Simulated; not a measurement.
# Mg2WN3: one candidate of a structure search, part 3 of 4

Aim: relax a trial structure of Mg2WN3 and see where it ends.

DFT PBE, scalar-relativistic, plane waves, PAW.

## 4. Another rough relaxation

The end of the coarse run is made exact in the group found at a tolerance of 0.06 Å and reduced to its primitive cell.

input.yaml reads:

```yaml
crystal:
  lattice:
    - [5.1295563279, 0.0, 0.0]
    - [-2.564778164, 4.4423260901, 0.0]
    - [0.0, 0.0, 2.9547067169]
  atoms:
    - { symbol: Mg, position: [0.6666666667, 0.3333333333, 0.0] }
    - { symbol: Mg, position: [0.3333333333, 0.6666666667, 0.0] }
    - { symbol: W, position: [0.0, 0.0, 0.0] }
    - { symbol: "N", position: [0.0, 0.5, 0.5] }
    - { symbol: "N", position: [0.5, 0.5, 0.5] }
    - { symbol: "N", position: [0.5, 0.0, 0.5] }
basis:
  ecutwfc: 420
kpoints:
  mp_grid: { grid: [6, 6, 6] }
hamiltonian:
  xc: pbe
scf:
  occupations: { method: gaussian, width: 0.1 }
  lower_state_search: "off"
output:
  forces: true
  stress: true
  eigenvalues: true
relax:
  adjacent_minimum: "off"
  f_tol: 0.04
  max_steps: 70
  cell: { stress_tol: 0.4 }
```

Started as:

```
> dft run input.yaml --threads 1 --pin off --max-ram 2048MiB --backend cpu --events-out ev --progress --plain --runs-dir out
```

The log of the run:

```text
Warning: RAYON_NUM_THREADS=1 ignored (pool sized by the plan → 1); use --threads N
Engine: dft, aarch64-unknown-linux-gnu
Pseudopotentials: kind: paw
Pseudopotential: Mg, paw, valence charge 10, recommended cutoff 420 eV (normal), Mg.paw
Pseudopotential: W, paw, valence charge 14, recommended cutoff 420 eV (normal), W.paw
Pseudopotential: N, paw, valence charge 5, recommended cutoff 420 eV (normal), N.paw
Functional definition: PBE
  parameter kappa = 0.804
  parameter beta = 0.06672455060314922
  exchange = pbe_x(kappa = kappa, mu = beta*pi^2/3)
  correlation = pbe_c(beta = beta)
Crystal: 6 atoms, lattice volume = 67.329 Å³
Basis set: ecut = 420 eV, 1287 PW (Γ), exchange–correlation on 72×72×40 points (8 copies of the dense FFT grid, shifted against one another)
Bands: 31, of which v1, the nominal top of the filled ones, is band 25 counted from 1 (24 counted from 0)
Symmetry: 24 space group operations
Space group: P6/mmm (ITA 191), of the structure as read, at distance tolerance 4.1e-5 Å
k-points: 28 of 216
Non-local potential: Mg, projectors of the file, l = 0: 3, l = 1: 2, l = 2: 1
Non-local potential: W, projectors of the file, l = 0: 3, l = 1: 2, l = 2: 2, l = 3: 1
Non-local potential: N, projectors of the file, l = 0: 2, l = 1: 2, l = 2: 1
PAW form: soft (Blöchl's): semilocal exchange-correlation on the pseudo side does not see the compensation charge
PAW one-centre angular grid: Mg, 110 points (default); XC on 64 Gauss nodes
PAW one-centre angular grid: W, 590 points (default); XC on 64 Gauss nodes
PAW one-centre angular grid: N, 110 points (default); XC on 64 Gauss nodes
Initial density: superposition of atomic densities (neutral atoms: chi_scale 0, normalization atom), corrected by the library's trained network
Initial wavefunctions: pseudopotential atomic-orbital guess
Functional: x = pbe(κ = 0.804, μ = 0.2195149727645171), c = pbe(β = 0.06672455060314922)
SCF iter   1: F=—  HF=-15376.783745 eV  |F-HF|=—  |Δ(HF+E_count)|=         —  Δρ=8.60e-3  dr2=4.37e-2  ethr=1.77e-3  ⟨swp⟩=6.2  Hψ=3666  notcnv=0
preconditioner: auto → Kerker (q_TF=auto, 2.588 Å⁻¹)  [metal: Δε(μ)=0.024 eV  Ē_g=7.396 eV  σ=0.100 eV  W_gap=0.14  n_scr=26 (ndim 8)  ℏωp=22.6 eV  f_vac=0.000  D(μ)=6.68/eV (n_scr^D=68)]
SCF iter   2: F=—  HF=-15376.776768 eV  |F-HF|=—  |Δ(HF+E_count)|=   6.98e-3  Δρ=4.74e-3  dr2=1.52e-2  ethr=8.91e-5  ⟨swp⟩=1.1  Hψ=1094  notcnv=0
SCF iter   3: F=—  HF=-15376.773667 eV  |F-HF|=—  |Δ(HF+E_count)|=   3.10e-3  Δρ=1.26e-3  dr2=1.31e-3  ethr=3.11e-5  ⟨swp⟩=2.5  Hψ=1198  notcnv=0
SCF iter   4: F=—  HF=-15376.773377 eV  |F-HF|=—  |Δ(HF+E_count)|=   2.90e-4  Δρ=4.36e-4  dr2=1.27e-4  ethr=2.67e-6  ⟨swp⟩=3.0  Hψ=1641  notcnv=0
SCF iter   5: F=—  HF=-15376.773344 eV  |F-HF|=—  |Δ(HF+E_count)|=   3.35e-5  Δρ=1.28e-4  dr2=1.53e-5  ethr=2.59e-7  ⟨swp⟩=2.3  Hψ=1490  notcnv=0
SCF iter   6: F=—  HF=-15376.773302 eV  |F-HF|=—  |Δ(HF+E_count)|=   4.17e-5  Δρ=3.94e-5  dr2=7.59e-7  ethr=3.13e-8  ⟨swp⟩=1.0  Hψ=847  notcnv=0
SCF iter   7: F=—  HF=-15376.773302 eV  |F-HF|=—  |Δ(HF+E_count)|=   1.89e-7  Δρ=9.65e-6  dr2=1.09e-7  ethr=2.04e-10  ⟨swp⟩=7.8  Hψ=3297  notcnv=0
SCF iter   8: F=-15376.773302 eV  HF=-15376.773302 eV  |F-HF|=1.79e-9  |Δ(HF+E_count)|=  3.31e-10  Δρ=1.80e-6  dr2=2.82e-9  ethr=2.04e-10  ⟨swp⟩=4.0  Hψ=2495  notcnv=0
SCF 1 converged in 8 iterations: F = -15376.773302 eV  dr2 = 2.82e-9
relax step   1: F+E_penalty+E_count = -15376.77330166 eV  Δ(F+E_penalty+E_count) = +0.000e0 eV  max|allowed force component| = 8.481e-18 eV/Å  Δτ_max = 0.0000 Å  P = -0.836 GPa  Ω = 67.329 Å³  (8 SCF iters, dr2 threshold 1.00e-7 eV, accepted)
Crystal: 6 atoms, lattice volume = 67.873 Å³
Initial density: handed on by an earlier stage of this run
Initial wavefunctions: those handed on with the density
iter 1 solved again at ethr=7.28e-4 eV; its pass at ethr=3.10e-3 eV (dr2=3.57e-1 eV) is discarded
SCF iter   1: F=—  HF=-15376.810022 eV  |F-HF|=—  |Δ(HF+E_count)|=         —  Δρ=1.62e-2  dr2=3.55e-1  ethr=7.28e-4  ⟨swp⟩=1.0  Hψ=4553  notcnv=0
preconditioner: auto → Kerker (q_TF=auto, 2.584 Å⁻¹)  [metal: Δε(μ)=0.028 eV  Ē_g=7.341 eV  σ=0.100 eV  W_gap=0.15  n_scr=26 (ndim 8)  ℏωp=22.5 eV  f_vac=0.000  D(μ)=6.25/eV (n_scr^D=68)]
SCF iter   2: F=—  HF=-15376.792689 eV  |F-HF|=—  |Δ(HF+E_count)|=   1.73e-2  Δρ=6.19e-3  dr2=6.21e-2  ethr=7.25e-4  ⟨swp⟩=1.0  Hψ=868  notcnv=0
SCF iter   3: F=—  HF=-15376.789334 eV  |F-HF|=—  |Δ(HF+E_count)|=   3.35e-3  Δρ=1.67e-3  dr2=2.86e-3  ethr=1.27e-4  ⟨swp⟩=1.0  Hψ=868  notcnv=0
SCF iter   4: F=—  HF=-15376.789187 eV  |F-HF|=—  |Δ(HF+E_count)|=   1.48e-4  Δρ=1.86e-4  dr2=1.90e-5  ethr=5.83e-6  ⟨swp⟩=1.0  Hψ=869  notcnv=0
SCF iter   5: F=—  HF=-15376.789188 eV  |F-HF|=—  |Δ(HF+E_count)|=   7.82e-7  Δρ=5.10e-5  dr2=1.78e-6  ethr=3.88e-8  ⟨swp⟩=2.0  Hψ=1011  notcnv=0
SCF iter   6: F=-15376.789188 eV  HF=-15376.789188 eV  |F-HF|=6.55e-8  |Δ(HF+E_count)|=   1.72e-7  Δρ=9.78e-6  dr2=9.45e-8  ethr=1.22e-9  ⟨swp⟩=5.0  Hψ=3270  notcnv=0
SCF 2 converged in 6 iterations: F = -15376.789188 eV  dr2 = 9.45e-8
relax step   2: F+E_penalty+E_count = -15376.78918767 eV  Δ(F+E_penalty+E_count) = -1.589e-2 eV  max|allowed force component| = 1.735e-17 eV/Å  Δτ_max = 0.0000 Å  P = -0.980 GPa  Ω = 67.873 Å³  energy of the carried Pulay correction = -9.071e-4 eV  (6 SCF iters, dr2 threshold 6.00e-7 eV, accepted)
Crystal: 6 atoms, lattice volume = 67.397 Å³
iter 1 solved again at ethr=1.10e-5 eV; its pass at ethr=3.10e-3 eV (dr2=5.41e-3 eV) is discarded
SCF iter   1: F=—  HF=-15376.795779 eV  |F-HF|=—  |Δ(HF+E_count)|=         —  Δρ=2.41e-3  dr2=5.80e-3  ethr=1.10e-5  ⟨swp⟩=1.8  Hψ=4002  notcnv=0
preconditioner: auto → Kerker (q_TF=auto, 2.587 Å⁻¹)  [metal: Δε(μ)=0.010 eV  Ē_g=7.342 eV  σ=0.100 eV  W_gap=0.06  n_scr=26 (ndim 8)  ℏωp=22.6 eV  f_vac=0.000  D(μ)=6.16/eV (n_scr^D=68)]
SCF iter   2: F=—  HF=-15376.795379 eV  |F-HF|=—  |Δ(HF+E_count)|=   3.99e-4  Δρ=9.90e-4  dr2=9.83e-4  ethr=1.10e-5  ⟨swp⟩=1.0  Hψ=868  notcnv=0
SCF iter   3: F=—  HF=-15376.795298 eV  |F-HF|=—  |Δ(HF+E_count)|=   8.13e-5  Δρ=1.98e-4  dr2=1.70e-5  ethr=2.01e-6  ⟨swp⟩=1.0  Hψ=868  notcnv=0
SCF iter   4: F=—  HF=-15376.795290 eV  |F-HF|=—  |Δ(HF+E_count)|=   8.19e-6  Δρ=3.00e-5  dr2=5.68e-7  ethr=3.48e-8  ⟨swp⟩=1.7  Hψ=910  notcnv=0
iter 5 did not close the SCF: its close was put off for the readings that it lacked (scf_convergence_deferred on its scf_iter line)
SCF iter   5: F=-15376.795290 eV  HF=-15376.795290 eV  |F-HF|=2.97e-8  |Δ(HF+E_count)|=   1.27e-8  Δρ=7.78e-6  dr2=6.01e-8  ethr=1.16e-9  ⟨swp⟩=2.6  Hψ=1446  notcnv=0
SCF iter   6: F=-15376.795290 eV  HF=-15376.795290 eV  |F-HF|=3.32e-9  |Δ(HF+E_count)|=   6.47e-9  Δρ=2.42e-6  dr2=4.75e-9  ethr=1.23e-10  ⟨swp⟩=2.0  Hψ=2593  notcnv=0
SCF 3 converged in 6 iterations: F = -15376.795290 eV  dr2 = 4.75e-9
relax step   3: F+E_penalty+E_count = -15376.79528962 eV  Δ(F+E_penalty+E_count) = -6.102e-3 eV  max|allowed force component| = 1.735e-17 eV/Å  Δτ_max = 0.0000 Å  P = -0.295 GPa  Ω = 67.397 Å³  energy of the carried Pulay correction = +1.088e-4 eV  (6 SCF iters, dr2 threshold 6.00e-7 eV, accepted)
Initial wavefunctions: pseudopotential atomic-orbital guess (no wavefunctions were taken with the density)
iter 1 solved again at ethr=1.05e-7 eV; its pass at ethr=3.10e-3 eV (dr2=5.13e-5 eV) is discarded
SCF iter   1: F=—  HF=-15376.795438 eV  |F-HF|=—  |Δ(HF+E_count)|=         —  Δρ=1.07e-4  dr2=1.13e-6  ethr=1.05e-7  ⟨swp⟩=2.6  Hψ=5510  notcnv=0
preconditioner: auto → Kerker (q_TF=auto, 2.587 Å⁻¹)  [metal: Δε(μ)=0.011 eV  Ē_g=7.348 eV  σ=0.100 eV  W_gap=0.06  n_scr=26 (ndim 8)  ℏωp=22.6 eV  f_vac=0.000  D(μ)=6.21/eV (n_scr^D=68)]
SCF iter   2: F=—  HF=-15376.795441 eV  |F-HF|=—  |Δ(HF+E_count)|=   3.35e-6  Δρ=5.67e-5  dr2=4.37e-7  ethr=2.31e-9  ⟨swp⟩=2.2  Hψ=1243  notcnv=0
iter 3 did not close the SCF: its close was put off for the readings that it lacked (scf_convergence_deferred on its scf_iter line)
SCF iter   3: F=-15376.795445 eV  HF=-15376.795445 eV  |F-HF|=1.65e-8  |Δ(HF+E_count)|=   3.88e-6  Δρ=4.19e-6  dr2=3.76e-9  ethr=8.91e-10  ⟨swp⟩=2.0  Hψ=1184  notcnv=0
iter 4 did not close the SCF: its close was put off for the readings that it lacked (scf_convergence_deferred on its scf_iter line)
SCF iter   4: F=-15376.795445 eV  HF=-15376.795445 eV  |F-HF|=7.59e-10  |Δ(HF+E_count)|=   1.84e-8  Δρ=7.64e-7  dr2=9.22e-10  ethr=7.67e-12  ⟨swp⟩=2.5  Hψ=1544  notcnv=0
iter 5 did not close the SCF: its close was put off for the readings that it lacked (scf_convergence_deferred on its scf_iter line)
SCF iter   5: F=-15376.795445 eV  HF=-15376.795445 eV  |F-HF|=1.82e-12  |Δ(HF+E_count)|=  1.35e-10  Δρ=2.69e-7  dr2=6.16e-11  ethr=1.88e-12  ⟨swp⟩=1.5  Hψ=1146  notcnv=0
SCF iter   6: F=-15376.795445 eV  HF=-15376.795445 eV  |F-HF|=3.64e-12  |Δ(HF+E_count)|=  1.82e-11  Δρ=7.10e-8  dr2=4.20e-12  ethr=1.00e-12  ⟨swp⟩=2.0  Hψ=2128  notcnv=0
SCF 4 converged in 6 iterations: F = -15376.795445 eV  dr2 = 4.20e-12
relax step   4: F+E_penalty+E_count = -15376.79544490 eV  Δ(F+E_penalty+E_count) = -1.553e-4 eV  max|allowed force component| = 2.159e-17 eV/Å  Δτ_max = 0.0000 Å  P = -0.287 GPa  Ω = 67.397 Å³  stress off target by 4.32e-1 GPa  SCF on the basis re-selected at this cell (its energy is not comparable with the rows above)  (6 SCF iters)
basis re-selected at this cell: Δ(F+E_penalty+E_count) = -1.553e-4 eV, ΔP = +0.008 GPa vs the last step (what re-selecting the basis moved, of the pressure what is left beyond the Pulay correction that the steps carried, after the strain that the cell walked since its last selection, with what the two solves' SCF thresholds leave and, on support functions, any second-order correction that the steps lacked; it is no measure of the basis error at this ecutwfc). This SCF's stress stands 4.32e-1 GPa from its target on what of the cell is left free (relax.cell.stress_tol is 4.00e-1 GPa) and its largest allowed force component is 2.16e-17 eV/Å (relax.f_tol is 4.00e-2 eV/Å): not within both, so this SCF does not close the relaxation
Crystal: 6 atoms, lattice volume = 67.274 Å³
iter 1 solved again at ethr=3.53e-6 eV; its pass at ethr=3.10e-3 eV (dr2=1.73e-3 eV) is discarded
SCF iter   1: F=—  HF=-15376.795984 eV  |F-HF|=—  |Δ(HF+E_count)|=         —  Δρ=1.05e-3  dr2=1.72e-3  ethr=3.53e-6  ⟨swp⟩=1.0  Hψ=3084  notcnv=0
preconditioner: auto → Kerker (q_TF=auto, 2.588 Å⁻¹)  [metal: Δε(μ)=0.010 eV  Ē_g=7.360 eV  σ=0.100 eV  W_gap=0.06  n_scr=26 (ndim 8)  ℏωp=22.6 eV  f_vac=0.000  D(μ)=6.22/eV (n_scr^D=68)]
SCF iter   2: F=—  HF=-15376.795907 eV  |F-HF|=—  |Δ(HF+E_count)|=   7.67e-5  Δρ=4.68e-4  dr2=3.91e-4  ethr=3.52e-6  ⟨swp⟩=1.0  Hψ=868  notcnv=0
SCF iter   3: F=—  HF=-15376.795873 eV  |F-HF|=—  |Δ(HF+E_count)|=   3.41e-5  Δρ=1.06e-4  dr2=9.59e-6  ethr=7.98e-7  ⟨swp⟩=1.0  Hψ=868  notcnv=0
iter 4 did not close the SCF: its close was put off for the readings that it lacked (scf_convergence_deferred on its scf_iter line)
SCF iter   4: F=-15376.795872 eV  HF=-15376.795872 eV  |F-HF|=9.38e-8  |Δ(HF+E_count)|=   8.92e-7  Δρ=1.19e-5  dr2=1.25e-7  ethr=1.96e-8  ⟨swp⟩=1.1  Hψ=875  notcnv=0
iter 5 did not close the SCF: its close was put off for the readings that it lacked (scf_convergence_deferred on its scf_iter line)
SCF iter   5: F=-15376.795872 eV  HF=-15376.795872 eV  |F-HF|=1.10e-8  |Δ(HF+E_count)|=   1.15e-8  Δρ=4.99e-6  dr2=2.00e-8  ethr=2.55e-10  ⟨swp⟩=2.0  Hψ=1407  notcnv=0
SCF iter   6: F=-15376.795872 eV  HF=-15376.795872 eV  |F-HF|=4.24e-10  |Δ(HF+E_count)|=   4.77e-9  Δρ=1.20e-6  dr2=1.24e-9  ethr=4.08e-11  ⟨swp⟩=1.5  Hψ=2658  notcnv=0
SCF 5 converged in 6 iterations: F = -15376.795872 eV  dr2 = 1.24e-9
relax step   5: F+E_penalty+E_count = -15376.79587207 eV  Δ(F+E_penalty+E_count) = -4.272e-4 eV  max|allowed force component| = 2.236e-17 eV/Å  Δτ_max = 0.0000 Å  P = -0.015 GPa  Ω = 67.274 Å³  energy of the carried Pulay correction = +2.997e-4 eV  (6 SCF iters, dr2 threshold 4.67e-7 eV, accepted)
iter 1 solved again at ethr=1.28e-7 eV; its pass at ethr=3.10e-3 eV (dr2=6.25e-5 eV) is discarded
SCF iter   1: F=—  HF=-15376.795535 eV  |F-HF|=—  |Δ(HF+E_count)|=         —  Δρ=1.24e-5  dr2=6.40e-8  ethr=1.28e-7  ⟨swp⟩=2.6  Hψ=5496  notcnv=0
preconditioner: auto → Kerker (q_TF=auto, 2.588 Å⁻¹)  [metal: Δε(μ)=0.012 eV  Ē_g=7.357 eV  σ=0.100 eV  W_gap=0.07  n_scr=26 (ndim 8)  ℏωp=22.6 eV  f_vac=0.000  D(μ)=6.20/eV (n_scr^D=68)]
SCF iter   2: F=—  HF=-15376.795528 eV  |F-HF|=—  |Δ(HF+E_count)|=   6.57e-6  Δρ=6.23e-6  dr2=9.78e-9  ethr=1.31e-10  ⟨swp⟩=2.4  Hψ=1590  notcnv=0
iter 3 did not close the SCF: its close was put off for the readings that it lacked (scf_convergence_deferred on its scf_iter line)
SCF iter   3: F=-15376.795528 eV  HF=-15376.795528 eV  |F-HF|=1.11e-10  |Δ(HF+E_count)|=   1.06e-8  Δρ=9.59e-7  dr2=2.95e-10  ethr=2.00e-11  ⟨swp⟩=2.0  Hψ=1197  notcnv=0
iter 4 did not close the SCF: its close was put off for the readings that it lacked (scf_convergence_deferred on its scf_iter line)
SCF iter   4: F=-15376.795528 eV  HF=-15376.795528 eV  |F-HF|=3.64e-12  |Δ(HF+E_count)|=  2.11e-10  Δρ=2.90e-7  dr2=4.65e-11  ethr=1.00e-12  ⟨swp⟩=2.1  Hψ=1521  notcnv=0
iter 5 did not close the SCF: its close was put off for the readings that it lacked (scf_convergence_deferred on its scf_iter line)
SCF iter   5: F=-15376.795528 eV  HF=-15376.795528 eV  |F-HF|=3.64e-12  |Δ(HF+E_count)|=  3.64e-12  Δρ=8.34e-8  dr2=5.88e-12  ethr=1.00e-12  ⟨swp⟩=1.0  Hψ=868  notcnv=0
iter 6 did not close the SCF: its close was put off for the readings that it lacked (scf_convergence_deferred on its scf_iter line)
SCF iter   6: F=-15376.795528 eV  HF=-15376.795528 eV  |F-HF|=1.82e-12  |Δ(HF+E_count)|=    0.00e0  Δρ=2.80e-8  dr2=7.69e-13  ethr=1.00e-12  ⟨swp⟩=1.0  Hψ=868  notcnv=0
SCF iter   7: F=-15376.795528 eV  HF=-15376.795528 eV  |F-HF|=3.64e-12  |Δ(HF+E_count)|=    0.00e0  Δρ=7.50e-9  dr2=8.37e-14  ethr=1.00e-12  ⟨swp⟩=1.0  Hψ=1848  notcnv=0
SCF 6 converged in 7 iterations: F = -15376.795528 eV  dr2 = 8.37e-14
relax step   6: F+E_penalty+E_count = -15376.79552831 eV  Δ(F+E_penalty+E_count) = +3.438e-4 eV  max|allowed force component| = 1.349e-17 eV/Å  Δτ_max = 0.0000 Å  P = -0.016 GPa  Ω = 67.274 Å³  stress off target by 2.21e-2 GPa  SCF on the basis re-selected at this cell (its energy is not comparable with the rows above)  (7 SCF iters)
basis re-selected at this cell: Δ(F+E_penalty+E_count) = +3.438e-4 eV, ΔP = -0.002 GPa vs the last step (what re-selecting the basis moved, of the pressure what is left beyond the Pulay correction that the steps carried, after the strain that the cell walked since its last selection, with what the two solves' SCF thresholds leave and, on support functions, any second-order correction that the steps lacked; it is no measure of the basis error at this ecutwfc). This SCF's stress stands 2.21e-2 GPa from its target on what of the cell is left free (relax.cell.stress_tol is 4.00e-1 GPa) and its largest allowed force component is 1.35e-17 eV/Å (relax.f_tol is 4.00e-2 eV/Å): within both
SCF converged after 7 iterations
Free energy (F): -15376.795528 eV
Harris-Foulkes:  -15376.795528 eV  (|F-HF|=3.64e-12)
Internal energy: -15376.764536 eV  (E = F + TS)
E sigma→0 (E₀):  -15376.780032 eV
Entropy (-TS):   -0.030992 eV (-5.165 meV/atom)
Fermi energy:    11.524990 eV
--- Per-component energies (eV) ---
  E_band       = -725.438891
  E_kinetic    = 978.814694
  E_local      = -4031.837541  (includes V_loc(G=0)·N_el)
  E_nonlocal   = 333.733459
  E_hartree    = 1379.741245
  E_xc         = -500.692968
  E_vxc        = -536.820138  (∫ρ·V_xc dr)
  E_paw        = -9523.508285  (= ΣΔE_a)
  E_vpaw       = -228.812084  (= ΣTr[D̂ρ^β])
  E_aug_tail   = 0.000229  (compensation charges beyond the density's cutoff)
  E_ewald      = -4013.015368
  E_smearing   = -0.030992  (= −TS)
  E_closure    = -0.000000  (closes the sum)
  Σ components = -15376.795528   (vs F -15376.795528, Δ=0.00e0)
--- Forces (eV/Å), atoms counted from 1 ---
  atom   1  Mg    -0.00000000    -0.00000000     0.00000000
  atom   2  Mg     0.00000000     0.00000000     0.00000000
  atom   3  W     -0.00000000    -0.00000000     0.00000000
  atom   4  N     -0.00000000    -0.00000000     0.00000000
  atom   5  N     -0.00000000    -0.00000000     0.00000000
  atom   6  N      0.00000000    -0.00000000     0.00000000
  max |Σ_I F_I| component: 2.31e-18 eV/Å
--- Stress (GPa, compression-positive) ---
       -0.013336       0.000000       0.000000
        0.000000      -0.013336       0.000000
        0.000000       0.000000      -0.022050
  P = ⅓ Tr σ = -0.0162 GPa (-0.162 kbar)
--- Band table (eV; the first three rows and the last of 28) ---
  k-point 0: bands = ["-63.2702", "-61.7916", "-61.7870", "-28.5963", "-28.5963", "-28.5656", "-28.5656", "-28.4898", "-28.4805", "-27.4744", "-27.4744", "-27.1150", "-4.0373", "-1.4521", "-1.4521", "5.5066", "7.0421", "7.0421", "7.9217", "10.1356", "10.9082", "11.1193", "11.1193", "11.1220", "11.1220", "11.7822", "12.1345", "12.1345", "12.9621", "12.9621", "20.1768"]
  k-point 1: bands = ["-63.2637", "-61.7905", "-61.7859", "-28.5939", "-28.5939", "-28.5636", "-28.5636", "-28.5065", "-28.4959", "-27.4626", "-27.4626", "-27.2356", "-3.7612", "-1.2854", "-1.2854", "5.7431", "7.0502", "7.0502", "8.0975", "9.0432", "9.7069", "9.7069", "11.8697", "11.8697", "11.8961", "11.9942", "11.9942", "12.2439", "12.8513", "12.8513", "19.2256"]
  k-point 2: bands = ["-63.2507", "-61.7883", "-61.7838", "-28.5891", "-28.5891", "-28.5596", "-28.5596", "-28.5396", "-28.5266", "-27.4707", "-27.4388", "-27.4388", "-3.1156", "-0.9089", "-0.9089", "5.8660", "6.2634", "6.9923", "6.9923", "8.1284", "8.1284", "11.7390", "11.7390", "12.0499", "12.1364", "12.3198", "12.3198", "13.0421", "13.0421", "13.3015", "17.2653"]
  k-point 27: bands = ["-63.2441", "-61.7850", "-61.7850", "-28.5897", "-28.5729", "-28.5729", "-28.5519", "-28.5489", "-28.5489", "-27.5855", "-27.4280", "-27.4280", "-1.9191", "-1.9191", "-0.7801", "6.4737", "6.4737", "7.3559", "8.3405", "8.3405", "8.6370", "9.6031", "9.6031", "11.3081", "11.3194", "11.3194", "11.6440", "12.1189", "12.1189", "17.4357", "17.6835"]
--- Relaxed structure (4 steps of the walk, 4 accepted, 2 SCFs on fresh bases) ---
  F+E_penalty+E_count = -15376.79552831 eV   max|allowed force component| = 1.349e-17 eV/Å   (the final SCF, on the basis selected at the relaxed cell)
  cell:  # Å, volume = 67.2743 Å³
    - [5.167560717525446, 2.908135381396408e-11, -2.428391754909421e-34]
    - [-2.5837803587879082, 4.475238856961036, 1.5647040358155802e-34]
    - [-1.1656604994730235e-34, 2.3313209989460469e-35, 2.9090247218895993]
  atoms:
    - { symbol: Mg, position: [0.6666666666666669, 0.33333333333333337, -1.946399882351156e-35] }
    - { symbol: Mg, position: [0.3333333333333334, 0.6666666666666669, -4.390716013675862e-35] }
    - { symbol: W, position: [-1.5961687188335856e-34, 3.43219860143693e-35, 1.9237673255796305e-34] }
    - { symbol: N, position: [9.976289348088867e-36, 0.5, 0.5] }
    - { symbol: N, position: [0.5, 0.5000000000000001, 0.5] }
    - { symbol: N, position: [0.5000000000000001, -4.03896786077847e-28, 0.5] }
```

It took 19 s on 1 thread of Arm Neoverse V2, shared host; peak memory 0.36 GiB.

The steps of the relaxation:

```
step  energy from step 1 (eV/cell)  largest force component (eV/Å)  pressure (GPa)  volume (Å³)
   1                        0.0000                          0.0000           -0.84        67.33
   2                       -0.0159                          0.0000           -0.98        67.87
   3                       -0.0220                          0.0000           -0.30        67.40
   4                       -0.0221                          0.0000           -0.29        67.40
   5                       -0.0226                          0.0000           -0.01        67.27
   6                       -0.0222                          0.0000           -0.02        67.27
```

Step 1 is the start. Steps 4, 6 each repeat the geometry before them on a plane-wave basis chosen anew, so the energy can jump there without any move.

|  | before | after | change |
| --- | --- | --- | --- |
| a (Å) | 5.130 | 5.168 | +0.7 % |
| b (Å) | 5.130 | 5.168 | +0.7 % |
| c (Å) | 2.955 | 2.909 | -1.5 % |
| volume (Å³/atom) | 11.22 | 11.21 | -0.1 % |
| shortest distance (Å) | 2.092 | 2.083 | -0.4 % |
| space group (0.01 Å) | P6/mmm | P6/mmm | same |

The run keeps the 24 symmetry operations of the start, so it could not have lowered the symmetry.

[end of part 3 of 4]
